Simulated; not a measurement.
# SiHBr+ (doublet): correlated methods under varied settings

What do other methods and options give for SiHBr+ (doublet) at this geometry, and how long do they take?

The runs use an electronic-structure code, Gaussian basis; the settings change from run to run.

21 further runs of the same task are left out: 11 that didn't finish, 10 set aside as unsound or not needed.

## (1) The system

The geometry is a PBE0/def2-TZVP stationary point (not a proven minimum) of the parent state, kept for this charge and spin. No spin-orbit coupling is included. The filled d shell of Br may be among the frozen orbitals whatever the setting's name suggests; the logs give the count.

3 atoms, charge 1, spin multiplicity 2.

Atoms are counted from 1 here; the program's logs count them from 0.

Bond lengths: Si1–Br2 2.245 Å, Si1–H3 1.527 Å. Angles: Br2–Si1–H3 94.0°.

## (2) HF/cc-pVDZ

Contents of in.yaml:

```yaml
crystal:
  periodic: [false, false, false]
  atoms:
    - {symbol: Si, position_ang: [0.000000, -0.096101, 1.642041]}
    - {symbol: Br, position_ang: [0.000000, 0.015864, -0.600171]}
    - {symbol: H, position_ang: [0.000000, 1.420182, 1.824017]}
basis:
  gaussian: {orbitals: cc-pVDZ}
total_charge: 1
magnetization: {spin_polarized: false, initial_magnetization: 1}
hamiltonian: {xc: hf}
accuracy: high
output: {forces: true, orbitals: {seedname: orbitals}}
```

Command:

```console
> dft run in.yaml --threads 1 --pin off --events-out ev --progress --plain --max-ram 2393MiB
```

What it wrote:

```text
Functional definition: HF
  name "HF"
  cite "Fock, Z. Phys. 61, 126 (1930) doi:10.1007/BF01340294"
  parent pbe
  exchange = exact_x
  correlation = 0
980 factors; integrals over basis functions are off by at most 4.6e-9 eV
mean field evaluation 1: about -77865.0193 eV, gradient 2.2e1 eV
mean field evaluation 2: about -77865.0296 eV, gradient 2.2e1 eV
mean field evaluation 4: about -77867.1415 eV, gradient 2.2e0 eV
mean field evaluation 8: about -77867.3476 eV, gradient 3.0e-1 eV
mean field evaluation 16: about -77867.3486 eV, gradient 3.0e-7 eV
mean field evaluation 32: about -77865.5055 eV, gradient 1.9e0 eV
mean field -77867.34856048 eV, -2861.5722792132 hartree, gradient 2.2e-8 eV, S^2 0.750000; 0 other end points of the search recorded, 0 dependent functions left out
the calculation of the forces begins
reference -77867.34856048 eV, -2861.5722792132 hartree; 25, 24 occupied and 25, 26 virtual orbitals, 980 factors
Total energy: -77867.34856048 eV, -2861.5722792132 hartree
Atom 0 at     0.000000    -0.096101     1.642041 Å, force     0.000000     1.660404    -2.698174 eV/Å
Atom 1 at     0.000000     0.015864    -0.600171 Å, force    -0.000000    -0.845774     1.668449 eV/Å
Atom 2 at     0.000000     1.420182     1.824017 Å, force    -0.000000    -0.814630     1.029725 eV/Å
Dipole moment:     0.000000    -0.053388     1.430475 e Å
```

Wall time 2.1 s (1 thread of Arm Neoverse V2, shared host).

## (3) CCSD on ROHF/def2-mTZVP

in.yaml, as its differences from that of step 2:

```diff
@@ -7,7 +7,6 @@
 basis:
-  gaussian: {orbitals: cc-pVDZ}
+  gaussian: {orbitals: def2-mTZVP}
 total_charge: 1
 magnetization: {spin_polarized: false, initial_magnetization: 1}
-hamiltonian: {xc: hf}
-accuracy: high
-output: {forces: true, orbitals: {seedname: orbitals}}
+correlation: {method: ccsd, electrons: valence}
+output: {forces: true}
```

The command is unchanged.

What it wrote, shortened:

```text
Functional definition: HF
  name "HF"
  cite "Fock, Z. Phys. 61, 126 (1930) doi:10.1007/BF01340294"
  parent pbe
[...]
537 factors; integrals over basis functions are off by at most 1.1e-3 eV
[...]
mean field -77867.99191219 eV, -2861.5959219523 hartree, gradient 2.1e-6 eV, S^2 0.750000; 7 other end points of the search recorded, 0 dependent functions left out
[...]
determinant -77867.99191219 eV, -2861.5959219523 hartree, with singles and doubles -77876.12292698 eV, -2861.8947312345 hartree
determinant -77866.27606576 eV, -2861.5328657590 hartree, with singles and doubles -77874.15873520 eV, -2861.8225485179 hartree
determinant -77864.72318270 eV, -2861.4757983593 hartree, with singles and doubles -77873.46809114 eV, -2861.7971678169 hartree
14 core orbitals not correlated: weight in the atoms' cores, before any rotation towards them, 1.000 or more for the frozen orbitals, at most 0.000 for the correlated occupied ones
reference -77867.99191219 eV, -2861.5959219523 hartree; 11, 10 occupied and 36, 37 virtual orbitals, 537 factors
second order -7.57207465 eV of doubles, -0.05080346 eV of singles
cycle   1  -8.12999595 eV  change    1.0e-3 eV  update   5.3e-3
[...]
cycle  12  -8.13730577 eV  change    1.4e-6 eV  update   1.1e-6
[...]
Total energy: -77876.12921796 eV, -2861.8949624236 hartree
Atom 0 at     0.000000    -0.096101     1.642041 Å, force    -0.000000     0.777315    -2.266276 eV/Å
Atom 1 at     0.000000     0.015864    -0.600171 Å, force     0.000000    -0.576725     1.552124 eV/Å
Atom 2 at     0.000000     1.420182     1.824017 Å, force    -0.000000    -0.200589     0.714152 eV/Å
Dipole moment:    -0.000000     0.010119     1.224250 e Å
```

Run time: 15 s. Hardware: 1 thread of Arm Neoverse V2, shared host.

From the report: correlation -8.1373 eV; T1 0.037; largest double amplitude 0.05.

## (4) BCCD(T) on UHF/def2-SVP

Contents of in.yaml:

```yaml
crystal:
  periodic: [false, false, false]
  atoms:
    - {symbol: Si, position_ang: [0.000000, -0.096101, 1.642041]}
    - {symbol: Br, position_ang: [0.000000, 0.015864, -0.600171]}
    - {symbol: H, position_ang: [0.000000, 1.420182, 1.824017]}
basis:
  gaussian: {orbitals: def2-SVP}
total_charge: 1
magnetization: {spin_polarized: true, initial_magnetization: 1}
correlation: {method: bccd_t, electrons: outside_noble_gas}
output: {forces: true}
```

Launched as before.

What it wrote, shortened:

```text
Functional definition: HF
  name "HF"
  cite "Fock, Z. Phys. 61, 126 (1930) doi:10.1007/BF01340294"
  parent pbe
[...]
522 factors; integrals over basis functions are off by at most 1.2e-3 eV
[...]
mean field -77857.12781221 eV, -2861.1966736420 hartree, gradient 2.1e-6 eV, S^2 0.773835; 12 other end points of the search recorded, 0 dependent functions left out
determinant -77857.12781221 eV, -2861.1966736420 hartree, with singles and doubles -77862.82313003 eV, -2861.4059727114 hartree
determinant -77855.28469934 eV, -2861.1289404934 hartree, with singles and doubles -77860.85354232 eV, -2861.3335916982 hartree
determinant -77854.91011620 eV, -2861.1151748167 hartree, with singles and doubles -77860.14723705 eV, -2861.3076354584 hartree
determinant -77854.04536047 eV, -2861.0833956299 hartree, with singles and doubles -77859.87731722 eV, -2861.2977160876 hartree
[...]
19 core orbitals not correlated: weight in the atoms' cores, before any rotation towards them, 1.000 or more for the frozen orbitals, at most 0.000 for the correlated occupied ones
reference -77857.12781221 eV, -2861.1966736420 hartree; 6, 5 occupied and 30, 31 virtual orbitals, 522 factors
second order -4.96101040 eV of doubles, -0.00000000 eV of singles
cycle   1  -5.67272883 eV  change    2.3e-2 eV  update   2.5e-2
[...]
cycle  15  -5.67268573 eV  change   -6.5e-7 eV  update   6.5e-7
perturbative correction -0.25738513 eV, -0.0094587290 hartree
[...]
Total energy: -77863.05788306 eV, -2861.4145997263 hartree
Atom 0 at     0.000000    -0.096101     1.642041 Å, force     0.000000     0.772323    -2.025842 eV/Å
Atom 1 at     0.000000     0.015864    -0.600171 Å, force    -0.000000    -0.529252     1.373824 eV/Å
Atom 2 at     0.000000     1.420182     1.824017 Å, force    -0.000000    -0.243071     0.652018 eV/Å
Dipole moment:    -0.000000     0.015223     1.123852 e Å
```

Run time: 16 s. Hardware: 1 thread of Arm Neoverse V2, shared host.

From the report: ⟨S²⟩ of the determinant 0.774 (pure doublet: 0.75); correlation -5.9301 eV; largest double amplitude 0.05.

## (5) CCSDT on ROHF/6-31G

Contents of in.yaml:

```yaml
crystal:
  periodic: [false, false, false]
  atoms:
    - {symbol: Si, position_ang: [0.000000, -0.096101, 1.642041]}
    - {symbol: Br, position_ang: [0.000000, 0.015864, -0.600171]}
    - {symbol: H, position_ang: [0.000000, 1.420182, 1.824017]}
basis:
  gaussian: {orbitals: 6-31G, fitting: {mean_field: def2-universal-jkfit}, point_charges: [{charge: 1.00, position_ang: [3.996, 0.427, 0.481]}]}
total_charge: 1
magnetization: {spin_polarized: false, initial_magnetization: 1}
correlation: {method: ccsdt, electrons: outside_noble_gas}
output: {forces: true}
```

Launched as before.

What it wrote, shortened:

```text
Functional definition: HF
  name "HF"
  cite "Fock, Z. Phys. 61, 126 (1930) doi:10.1007/BF01340294"
  parent pbe
[...]
412 factors; integrals over basis functions are off by at most 9.1e-2 eV
[...]
mean field -77853.00613612 eV, -2861.0452048394 hartree, gradient 1.5e-6 eV, S^2 0.750000; 4 other end points of the search recorded, 0 dependent functions left out
[...]
19 core orbitals not correlated: weight in the atoms' cores, before any rotation towards them, 1.000 or more for the frozen orbitals, at most 0.000 for the correlated occupied ones
reference -77853.00613612 eV, -2861.0452048394 hartree; 6, 5 occupied and 19, 20 virtual orbitals, 412 factors
second order -2.20226998 eV of doubles, -0.03722299 eV of singles
cycle   1  -2.50127691 eV  change   -2.6e-1 eV  update   1.1e-1
[...]
cycle  22  -2.97493647 eV  change   -7.6e-7 eV  update   5.2e-7
[...]
Total energy: -77855.98107259 eV, -2861.1545317383 hartree
Atom 0 at     0.000000    -0.096101     1.642041 Å, force    -0.616153     0.166384     0.239505 eV/Å
Atom 1 at     0.000000     0.015864    -0.600171 Å, force    -0.070473    -0.493805    -0.892268 eV/Å
Atom 2 at     0.000000     1.420182     1.824017 Å, force    -0.043304     0.250276     0.827273 eV/Å
Dipole moment:    -0.158625     0.007714     1.227880 e Å
```

Run time: 20 s. Hardware: 1 thread of Arm Neoverse V2, shared host; peak memory 0.34 GiB.

From the report: correlation -2.9749 eV; T1 0.053; largest double amplitude 0.08.

## (6) CCSD(T) on UHF/6-31G*

Contents of in.yaml:

```yaml
crystal:
  periodic: [false, false, false]
  atoms:
    - {symbol: Si, position_ang: [0.000000, -0.096101, 1.642041]}
    - {symbol: Br, position_ang: [0.000000, 0.015864, -0.600171]}
    - {symbol: H, position_ang: [0.000000, 1.420182, 1.824017]}
basis:
  gaussian: {orbitals: "6-31G*"}
total_charge: 1
magnetization: {spin_polarized: true, initial_magnetization: 1}
correlation: {method: ccsd_t, electrons: valence}
accuracy: high
```

The command is unchanged.

What it wrote, shortened:

```text
Functional definition: HF
  name "HF"
  cite "Fock, Z. Phys. 61, 126 (1930) doi:10.1007/BF01340294"
  parent pbe
[...]
951 factors; integrals over basis functions are off by at most 3.9e-9 eV
[...]
mean field -77859.26551294 eV, -2861.2752326948 hartree, gradient 8.8e-8 eV, S^2 0.773235; 15 other end points of the search recorded, 0 dependent functions left out
determinant -77859.26551294 eV, -2861.2752326948 hartree, with singles and doubles -77868.27141397 eV, -2861.6061934534 hartree
determinant -77857.55090075 eV, -2861.2122218590 hartree, with singles and doubles -77866.34484741 eV, -2861.5353934381 hartree
determinant -77857.15631928 eV, -2861.1977212574 hartree, with singles and doubles -77865.65615969 eV, -2861.5100846312 hartree
determinant -77856.24105016 eV, -2861.1640857379 hartree, with singles and doubles -77865.37216225 eV, -2861.4996479178 hartree
determinant -77856.14765225 eV, -2861.1606534279 hartree, with singles and doubles -77865.50774768 eV, -2861.5046305906 hartree
determinant -77855.96076514 eV, -2861.1537854533 hartree, with singles and doubles -77864.68274987 eV, -2861.4743124802 hartree
determinant -77855.93730183 eV, -2861.1529231924 hartree, with singles and doubles -77864.49423960 eV, -2861.4673848557 hartree
14 core orbitals not correlated: weight in the atoms' cores, before any rotation towards them, 1.000 or more for the frozen orbitals, at most 0.000 for the correlated occupied ones
reference -77859.26551294 eV, -2861.2752326948 hartree; 11, 10 occupied and 31, 32 virtual orbitals, 951 factors
second order -8.60751855 eV of doubles, -0.00000000 eV of singles
cycle   1  -9.00425686 eV  change    1.6e-3 eV  update   5.0e-3
[...]
cycle  24  -9.01045651 eV  change   5.7e-10 eV  update  5.5e-10
perturbative correction -0.25565368 eV, -0.0093950994 hartree
Total energy: -77868.53162313 eV, -2861.6157559636 hartree
```

Run time: 30 s. Hardware: 1 thread of Arm Neoverse V2, shared host.

From the report: ⟨S²⟩ of the determinant 0.773 (pure doublet: 0.75); correlation -9.2661 eV; T1 0.030; largest double amplitude 0.05.

## (7) The runs in one table

Where basis and cores are those of an earlier UCCSDT(Q)/cc-pVDZ run (-77873.3089 eV), and the state is the same kind, the miss against it is given.

| level | correlated | functions | energy (eV) | from UCCSDT(Q) (meV) | time |
| --- | --- | --- | --- | --- | --- |
| HF/cc-pVDZ |  | 50 | -77867.3486 | 5960.4 | 2.1 s |
| CCSD on ROHF/def2-mTZVP | valence | 61 | -77876.1292 |  | 15 s |
| BCCD(T) on UHF/def2-SVP | outside noble gas | 55 | -77863.0579 |  | 16 s |
| CCSDT on ROHF/6-31G (beside a point charge) | outside noble gas | 44 | -77855.9811 |  | 20 s |
| CCSD(T) on UHF/6-31G* | valence | 56 | -77868.5316 |  | 30 s |

## (8) What came out

```
quantity                        value
    runs                            5
quickest            HF/cc-pVDZ, 2.1 s
 slowest  CCSD(T) on UHF/6-31G*, 30 s
```

**Reading.** Total energies in different bases, with other cores or another treatment of relativity can't be set against each other. CCSD(T) on UHF/6-31G* took 14 times as long as HF/cc-pVDZ; the jobs differ in more than the method. Hartree-Fock, CASSCF and CASCI lack dynamic correlation by design.
